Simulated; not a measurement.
**Sn: altered inputs and their outcomes**

Aim, for Sn: alter the input in ways that users do by mistake, and trace each outcome to its cause.

Method: DFT PBEsol, scalar-relativistic, plane waves, PAW.

2 further runs of the same task are left out: 1 for a broken database entry, 1 set aside as unsound or not needed. Runs told in other sessions of the task aren't counted.

### 1 Starting point

The structure is tetragonal, space group I4/mmm (No. 139). The conventional cell has a = 3.182 Å, b = 3.182 Å, c = 5.831 Å, α = 90.00°, β = 90.00°, γ = 90.00°. Around Sn (site symmetry 4/mmm) lie 4 Sn at 3.18 Å.

Structure file:

```
Sn
1.0
    -1.59075    1.59075    2.91565
     1.59075   -1.59075    2.91565
     1.59075    1.59075   -2.91565
Sn
1
Direct
  0.00000 0.00000 0.00000
```

The structure comes from the Crystallography Open Database; it is used as listed.

### 2 The base run, which the others are set against

input.yaml reads:

```yaml
crystal:
  lattice:
    - [-1.59075, 1.59075, 2.91565]
    - [1.59075, -1.59075, 2.91565]
    - [1.59075, 1.59075, -2.91565]
  atoms:
    - { symbol: Sn, position: [0.0, 0.0, 0.0] }
basis:
  ecutwfc: 420
kpoints:
  mp_grid: { grid: [18, 18, 18] }
hamiltonian:
  xc: pbesol
scf:
  occupations: { method: gaussian, width: 0.1 }
output:
  forces: true
  stress: true
  eigenvalues: true
  populations: true
```

Its results, from an earlier run: -5949.6791 eV/atom at zero smearing, pressure -4.11 GPa, largest force 0.000 eV/Å, no gap on the mesh, in 6 SCF cycles and 23 s.


### 3 Trial 1: the input is changed

input.yaml, as its differences from that of step 2:

```diff
@@ -8,3 +8,3 @@
 basis:
-  ecutwfc: 420
+  ecutwfc: 130
 kpoints:
@@ -15,2 +15,3 @@
   occupations: { method: gaussian, width: 0.1 }
+  max_iter: 63
 output:
@@ -19,2 +20 @@
   eigenvalues: true
-  populations: true
```

Started as:

```
$ dft run input.yaml --threads 1 --pin off --max-ram 2560MiB --backend cpu --events-out ev --progress --plain --runs-dir out
```

The program printed (excerpt; [...] marks lines left out):

```text
Warning: basis.ecutwfc = 130 eV is below the records' recommended 420 eV, and the density's cutoff is lower with it unless basis.ecutrho_ratio is high enough to keep the records' density cutoff: compare with a run at a higher cutoff
Warning: RAYON_NUM_THREADS=1 ignored (pool sized by the plan → 1); use --threads N
[...]
Pseudopotentials: kind: paw
Pseudopotential: Sn, paw, valence charge 14, recommended cutoff 420 eV (normal), Sn.paw
Functional definition: PBEsol
[...]
Crystal: 1 atoms, lattice volume = 29.512 Å³
Basis set: ecut = 130 eV, 97 PW (Γ), exchange–correlation on 30×30×30 points (8 copies of the dense FFT grid, shifted against one another)
Bands: 11, of which v1, the nominal top of the filled ones, is band 7 counted from 1 (6 counted from 0)
Symmetry: 16 space group operations
Space group: I4/mmm (ITA 139), of the structure as read, at distance tolerance 3.1e-5 Å
k-points: 480 of 5832
[...]
SCF iter   1: F=—  HF=-5882.944389 eV  |F-HF|=—  |Δ(HF+E_count)|=         —  Δρ=3.91e-1  dr2=2.75e1  ethr=1.77e-3  ⟨swp⟩=4.5  Hψ=26735  notcnv=0
[...]
SCF iter   7: F=-5863.135282 eV  HF=-5863.135282 eV  |F-HF|=2.85e-8  |Δ(HF+E_count)|=   3.09e-6  Δρ=1.48e-5  dr2=5.41e-8  ethr=7.14e-10  ⟨swp⟩=4.4  Hψ=25990  notcnv=0
the search or the solves at the SCF's close seem to have found levels that the self-consistency loop had missed (the run counts 1). By its estimate they hold under 1e-12 electrons; where the run keeps them, the occupations were computed again with them
[...]
SCF converged after 7 iterations
Free energy (F): -5863.135282 eV
[...]
E sigma→0 (E₀):  -5863.133941 eV
Entropy (-TS):   -0.002683 eV (-2.683 meV/atom)
Fermi energy:    9.429732 eV
[...]
--- Forces (eV/Å), atoms counted from 1 ---
  atom   1  Sn    -0.00000000     0.00000000    -0.00000000
[...]
--- Stress (GPa, compression-positive) ---
      -11.883283       0.000000       0.000000
        0.000000     -11.883283       0.000000
        0.000000       0.000000     -32.141734
  P = ⅓ Tr σ = -18.6361 GPa (-186.361 kbar)
--- Band table (eV; the first three rows and the last of 480) ---
  k-point 0: bands = ["-16.9062", "-15.9025", "-15.9025", "-15.1722", "-9.6549", "-2.2034", "14.3026", "16.1022", "16.1022", "19.7423", "21.4402"]
[...]
```

Wall time 11 s (1 thread of Intel Xeon at 2.50GHz (Skylake/Cascade Lake), shared host); peak memory 0.33 GiB.

Cause: The run finishes without an error. The fault is a cutoff far under the potentials' need. The plane waves can't represent the pseudo-wavefunctions. It gives an energy at zero smearing 86.55 eV per atom above the sound run's and a pressure of -18.6 GPa against -4.1. Remedy: the recommended cutoff.

### 4 Trial 2: the input is changed

input.yaml reads:

```yaml
crystal:
  lattice:
    - [-3.0060830308, 3.0060830308, 5.5097821712]
    - [3.0060830308, -3.0060830308, 5.5097821712]
    - [3.0060830308, 3.0060830308, -5.5097821712]
  atoms:
    - { symbol: Sn, position: [0.0, 0.0, 0.0] }
basis:
  ecutwfc: 420
kpoints:
  mp_grid: { grid: [6, 6, 6] }
hamiltonian:
  xc: pbesol
scf:
  occupations: { method: gaussian, width: 0.1 }
  max_iter: 71
output:
  forces: true
  stress: true
  eigenvalues: true
```

Started as:

```
$ dft run input.yaml --threads 1 --pin off --max-ram 2560MiB --backend cpu --events-out ev --progress --plain --runs-dir out
```

The program printed (excerpt; [...] marks lines left out):

```text
Warning: RAYON_NUM_THREADS=1 ignored (pool sized by the plan → 1); use --threads N
[...]
Pseudopotentials: kind: paw
Pseudopotential: Sn, paw, valence charge 14, recommended cutoff 420 eV (normal), Sn.paw
Functional definition: PBEsol
[...]
Crystal: 1 atoms, lattice volume = 199.157 Å³
Basis set: ecut = 420 eV, 3883 PW (Γ), exchange–correlation on 96×96×96 points (8 copies of the dense FFT grid, shifted against one another)
Bands: 11, of which v1, the nominal top of the filled ones, is band 7 counted from 1 (6 counted from 0)
Symmetry: 16 space group operations
Space group: I4/mmm (ITA 139), of the structure as read, at distance tolerance 5.8e-5 Å
k-points: 30 of 216
[...]
SCF iter   1: F=—  HF=-5946.013414 eV  |F-HF|=—  |Δ(HF+E_count)|=         —  Δρ=3.05e-3  dr2=5.35e-2  ethr=1.77e-3  ⟨swp⟩=6.1  Hψ=2250  notcnv=0
[...]
SCF iter   8: F=-5946.010404 eV  HF=-5946.010404 eV  |F-HF|=6.52e-9  |Δ(HF+E_count)|=   5.58e-7  Δρ=3.98e-6  dr2=5.77e-8  ethr=7.14e-10  ⟨swp⟩=8.6  Hψ=1709  notcnv=0
[...]
SCF converged after 8 iterations
Free energy (F): -5946.010404 eV
[...]
E sigma→0 (E₀):  -5945.990005 eV
Entropy (-TS):   -0.040798 eV (-40.798 meV/atom)
Fermi energy:    -1.836927 eV
[...]
--- Forces (eV/Å), atoms counted from 1 ---
  atom   1  Sn     0.00000000     0.00000000     0.00000000
[...]
--- Stress (GPa, compression-positive) ---
       -0.820659       0.000000       0.000000
        0.000000      -0.820659       0.000000
        0.000000      -0.000000      -0.463790
  P = ⅓ Tr σ = -0.7017 GPa (-7.017 kbar)
--- Band table (eV; the first three rows and the last of 30) ---
  k-point 0: bands = ["-24.0547", "-24.0405", "-24.0405", "-23.9977", "-23.9970", "-8.7331", "-1.6100", "-1.4246", "-1.4246", "0.6864", "3.4414"]
[...]
```

Run time: 7.6 s. Hardware: 1 thread of Intel Xeon at 2.50GHz (Skylake/Cascade Lake), shared host; peak memory 0.45 GiB.

What went wrong: The run ends without an error, yet its numbers are not those of the crystal and state that were meant. The fault is lattice vectors in bohr read as angstrom. Every length is 1.89 times too long, so the atoms are nearly free. It gives an energy at zero smearing 3.69 eV per atom above the sound run's and a pressure of -0.7 GPa against -4.1. Remedy: the vectors in angstrom.

### 5 Trial 3: an altered input

input.yaml, as its differences from that of step 2:

```diff
@@ -6,3 +6,3 @@
   atoms:
-    - { symbol: Sn, position: [0.0, 0.0, 0.0] }
+    - { symbol: Sn, position: [0.0, 0.0, 0.0], spin: 2.0 }
 basis:
@@ -20 +20,3 @@
   populations: true
+magnetization:
+  spin_polarized: false
```

Started as:

```
$ dft run input.yaml --threads 1 --pin off --max-ram 2560MiB --backend cpu --events-out ev --progress --plain --runs-dir out
```

The program printed:

```text
Error: inconsistent input (magnetization.spin_polarized): false but per-atom `spin:`, `per_species`, `initial_magnetization`, `magnetic_field`, or `spin_locking` is set
```

It took 0.06 s on 1 thread of Intel Xeon at 2.50GHz (Skylake/Cascade Lake), shared host; peak memory 0.037 GiB.

Cause: The input was turned down. The fault is starting moments without spin polarisation. Moments need two spin channels. Remedy: the moments removed, as the crystal is non-magnetic.

### 6 Trial 4: an altered input

input.yaml, as its differences from that of step 2:

```diff
@@ -8,3 +8,3 @@
 basis:
-  ecutwfc: 420
+  ecutwfc: 60
 kpoints:
@@ -15,2 +15,3 @@
   occupations: { method: gaussian, width: 0.1 }
+  max_iter: 74
 output:
@@ -19,2 +20 @@
   eigenvalues: true
-  populations: true
```

Started as:

```
$ dft run input.yaml --threads 1 --pin off --max-ram 2560MiB --backend cpu --events-out ev --progress --plain --runs-dir out
```

The program printed:

```text
Warning: basis.ecutwfc = 60 eV is below the records' recommended 420 eV, and the density's cutoff is lower with it unless basis.ecutrho_ratio is high enough to keep the records' density cutoff: compare with a run at a higher cutoff
Warning: RAYON_NUM_THREADS=1 ignored (pool sized by the plan → 1); use --threads N
Engine: dft, x86_64-unknown-linux-gnu
Pseudopotentials: kind: paw
Pseudopotential: Sn, paw, valence charge 14, recommended cutoff 420 eV (normal), Sn.paw
Functional definition: PBEsol
  exchange = pbesol_x
  correlation = pbesol_c
Crystal: 1 atoms, lattice volume = 29.512 Å³
Basis set: ecut = 60 eV, 35 PW (Γ), exchange–correlation on 20×20×20 points (8 copies of the dense FFT grid, shifted against one another)
Bands: 11, of which v1, the nominal top of the filled ones, is band 7 counted from 1 (6 counted from 0)
Symmetry: 16 space group operations
Space group: I4/mmm (ITA 139), of the structure as read, at distance tolerance 3.1e-5 Å
k-points: 480 of 5832
Non-local potential: Sn, projectors of the file, l = 0: 2, l = 1: 2, l = 2: 2, l = 3: 2
PAW form: soft (Blöchl's): semilocal exchange-correlation on the pseudo side does not see the compensation charge
PAW frozen core: Sn, regenerated for the run's functional, and the local potential with it (the file was generated under x = pbe(κ = 0.804, μ = 0.2195149727645171), c = pbe(β = 0.06672455060314922))
PAW one-centre angular grid: Sn, 590 points (default); XC on 64 Gauss nodes
Initial density: superposition of atomic densities (neutral atoms: chi_scale 0, normalization atom), corrected by the library's trained network
Initial wavefunctions: pseudopotential atomic-orbital guess
Functional: x = pbesol(κ = 0.804, μ = 0.12345679012345678), c = pbesol(β = 0.046)
SCF iter   1: F=—  HF=-5678.978128 eV  |F-HF|=—  |Δ(HF+E_count)|=         —  Δρ=1.27e0  dr2=4.79e2  ethr=1.77e-3  ⟨swp⟩=1.0  Hψ=14851  notcnv=0
preconditioner: auto → LDOS  [metal: Δε(μ)=0.015 eV  Ē_g=10.869 eV  σ=0.100 eV  W_gap=0.09  n_scr=10 (ndim 8)  ℏωp=25.6 eV  f_vac=0.046  D(μ)=1.39/eV (n_scr^D=14)  β→1.0]
SCF iter   2: F=—  HF=-5524.557768 eV  |F-HF|=—  |Δ(HF+E_count)|=    1.54e2  Δρ=4.02e-1  dr2=4.54e1  ethr=1.77e-3  ⟨swp⟩=7.7  Hψ=38718  notcnv=0  defer=120
preconditioner: auto → none  [metal: Δε(μ)=0.010 eV  Ē_g=13.364 eV  σ=0.100 eV  W_gap=0.06  n_scr=10 (ndim 8)  ℏωp=16.7 eV  f_vac=0.167  D(μ)=0.72/eV (n_scr^D=0)  β→0.5]
SCF iter   3: F=—  HF=-5470.368278 eV  |F-HF|=—  |Δ(HF+E_count)|=    5.42e1  Δρ=5.32e-2  dr2=9.37e-1  ethr=1.77e-3  ⟨swp⟩=5.6  Hψ=20057  notcnv=0  defer=107
SCF iter   4: F=—  HF=-5469.155208 eV  |F-HF|=—  |Δ(HF+E_count)|=    1.21e0  Δρ=5.22e-2  dr2=1.13e0  ethr=1.77e-3  ⟨swp⟩=4.4  Hψ=18665  notcnv=0  defer=105
SCF iter   5: F=—  HF=-5468.486847 eV  |F-HF|=—  |Δ(HF+E_count)|=   6.68e-1  Δρ=1.23e-2  dr2=7.16e-2  ethr=1.77e-3  ⟨swp⟩=2.8  Hψ=12651  notcnv=0  defer=99
SCF iter   6: F=—  HF=-5468.447878 eV  |F-HF|=—  |Δ(HF+E_count)|=   3.90e-2  Δρ=2.85e-3  dr2=3.81e-3  ethr=5.11e-4  ⟨swp⟩=2.2  Hψ=12375  notcnv=0  defer=97
SCF iter   7: F=—  HF=-5468.445771 eV  |F-HF|=—  |Δ(HF+E_count)|=   2.11e-3  Δρ=4.88e-4  dr2=1.18e-4  ethr=2.72e-5  ⟨swp⟩=2.0  Hψ=7266  notcnv=0  defer=97
SCF iter   8: F=—  HF=-5468.445713 eV  |F-HF|=—  |Δ(HF+E_count)|=   5.83e-5  Δρ=3.72e-5  dr2=6.04e-7  ethr=8.46e-7  ⟨swp⟩=2.0  Hψ=7276  notcnv=0  defer=97
SCF iter   9: F=—  HF=-5468.431438 eV  |F-HF|=—  |Δ(HF+E_count)|=   1.43e-2  Δρ=5.66e-5  dr2=7.55e-7  ethr=7.14e-10  ⟨swp⟩=7.4  Hψ=34318  notcnv=0
SCF iter  10: F=—  HF=-5468.431438 eV  |F-HF|=—  |Δ(HF+E_count)|=   9.12e-8  Δρ=5.87e-5  dr2=9.01e-7  ethr=4.31e-9  ⟨swp⟩=1.0  Hψ=5178  notcnv=0
SCF iter  11: F=—  HF=-5468.431438 eV  |F-HF|=—  |Δ(HF+E_count)|=   2.04e-8  Δρ=5.74e-5  dr2=8.60e-7  ethr=4.31e-9  ⟨swp⟩=1.0  Hψ=5178  notcnv=0
SCF iter  12: F=—  HF=-5468.431438 eV  |F-HF|=—  |Δ(HF+E_count)|=   1.01e-7  Δρ=6.48e-5  dr2=1.10e-6  ethr=4.31e-9  ⟨swp⟩=1.0  Hψ=5178  notcnv=0
SCF iter  13: F=—  HF=-5468.431438 eV  |F-HF|=—  |Δ(HF+E_count)|=   2.76e-7  Δρ=3.82e-5  dr2=3.82e-7  ethr=4.31e-9  ⟨swp⟩=1.9  Hψ=6738  notcnv=0
SCF iter  14: F=-5468.431438 eV  HF=-5468.431438 eV  |F-HF|=1.42e-9  |Δ(HF+E_count)|=   1.45e-7  Δρ=2.98e-6  dr2=2.19e-9  ethr=7.14e-10  ⟨swp⟩=2.0  Hψ=16859  notcnv=0
Error: refused after 14 iterations: one_centre_occupation = 2.29e0 (threshold 2.00e0); read on the Sn atom at site 0 (counted from 0), in its partial waves of l = 1. The loop had accepted its state. The figure is how many electrons the atom's PAW partial-wave expansion lays in one spin orbital inside its sphere. Of a state that the partial waves describe, at an atom whose sphere does not reach far into another's, it is at most what a level can hold: about one, and more with the corrected tetrahedra; the threshold leaves room over one. Most likely the run has filled a ghost state, a level that the dataset's projectors bind and the atom lacks (a dataset that is sound under one functional can have one under another), or spheres, of atoms or of an atom and its images, overlap so deeply that the expansion counts electrons twice. The SCF's residuals do not see that, and the energy, the forces and the levels can be wrong by many eV: no result is given. To try: another dataset for the element (`hamiltonian.pseudopotentials`: `source: dft` if the run read another table, another `kind`, or another file under `paw`); where atoms stand so close that spheres overlap deeply, one of a smaller sphere or a norm-conserving one, and a check of the cell and the positions; where they do not, in a run that starts from atoms and not from what this one saved, a damped mixing, which may end on a state that leaves the ghost empty: `scf.mixing.preconditioner: none` with `scf.mixing.beta` at its default or smaller; at another step of the mixing, smaller or larger, or under a restart policy an SCF can converge to a state of higher free energy: the input reference at `scf.mixing.restart` says how to compare two converged runs, both of this deck on this dataset (the refused run is not one); this check reads filled levels alone, so hold a damped run's empty levels and gap against another dataset's. If no spheres overlap deeply and the dataset is of this program's library, report it, with the deck
```

Wall time 9.4 s (1 thread of Intel Xeon at 2.50GHz (Skylake/Cascade Lake), shared host); peak memory 0.27 GiB.

**Diagnosis.** The fault is a cutoff meant in rydberg typed as eV. A bare number is read in eV; 1 Ry is 13.606 eV. Remedy: a cutoff in eV, here the recommended one.

### 7 Trial 5: an altered input

input.yaml, as its differences from that of step 2:

```diff
@@ -14,3 +14,3 @@
 scf:
-  occupations: { method: gaussian, width: 0.1 }
+  occupations: { method: fixed }
 output:
@@ -19,2 +19 @@
   eigenvalues: true
-  populations: true
```

Started as:

```
$ dft run input.yaml --threads 1 --pin off --max-ram 2560MiB --backend cpu --events-out ev --progress --plain --runs-dir out
```

The program printed (excerpt; [...] marks lines left out):

```text
Warning: RAYON_NUM_THREADS=1 ignored (pool sized by the plan → 1); use --threads N
[...]
Pseudopotentials: kind: paw
Pseudopotential: Sn, paw, valence charge 14, recommended cutoff 420 eV (normal), Sn.paw
Functional definition: PBEsol
[...]
Crystal: 1 atoms, lattice volume = 29.512 Å³
Basis set: ecut = 420 eV, 581 PW (Γ), exchange–correlation on 50×50×50 points (8 copies of the dense FFT grid, shifted against one another)
Bands: 11, of which v1, the nominal top of the filled ones, is band 7 counted from 1 (6 counted from 0)
Symmetry: 16 space group operations
Space group: I4/mmm (ITA 139), of the structure as read, at distance tolerance 3.1e-5 Å
k-points: 480 of 5832
[...]
SCF iter   1: F=—  HF=-5948.608064 eV  |F-HF|=—  |Δ(HF+E_count)|=         —  Δρ=6.36e-3  dr2=1.04e-2  ethr=1.77e-3  ⟨swp⟩=4.6  Hψ=28314  notcnv=0  defer=946
[...]
SCF iter   6: F=-5948.605600 eV  HF=-5948.605600 eV  |F-HF|=1.53e-9  |Δ(HF+E_count)|=   3.03e-8  Δρ=2.61e-6  dr2=1.90e-9  ethr=4.41e-10  ⟨swp⟩=5.2  Hψ=27611  notcnv=0
[...]
SCF converged after 6 iterations
Free energy (F): -5948.605600 eV
[...]
E sigma→0 (E₀):  -5948.605600 eV
Fermi energy:    15.332738 eV
[...]
--- Forces (eV/Å), atoms counted from 1 ---
  atom   1  Sn     0.00000000     0.00000000     0.00000000
[...]
--- Stress (GPa, compression-positive) ---
        2.745797       0.000000       0.000000
        0.000000       2.745797       0.000000
        0.000000       0.000000       9.322646
  P = ⅓ Tr σ = 4.9381 GPa (49.381 kbar)
--- Band table (eV; the first three rows and the last of 480) ---
  k-point 0: bands = ["-11.8190", "-11.7472", "-11.6588", "-11.6588", "-11.5599", "-1.0024", "15.3327", "16.8707", "16.8707", "20.1352", "20.6566"]
[...]
```

Wall time 25 s (1 thread of Intel Xeon at 2.50GHz (Skylake/Cascade Lake), shared host); peak memory 0.44 GiB.

**Diagnosis.** The run ends without an error, yet its numbers are not those of the crystal and state that were meant. The fault is fixed occupations on a metal. Bands cross the Fermi level, so no fixed count of filled bands holds at every k-point. It gives an energy at zero smearing 1.07 eV per atom above the sound run's and a pressure of 4.9 GPa against -4.1. Remedy: a smearing.

[end of part 1 of 2]
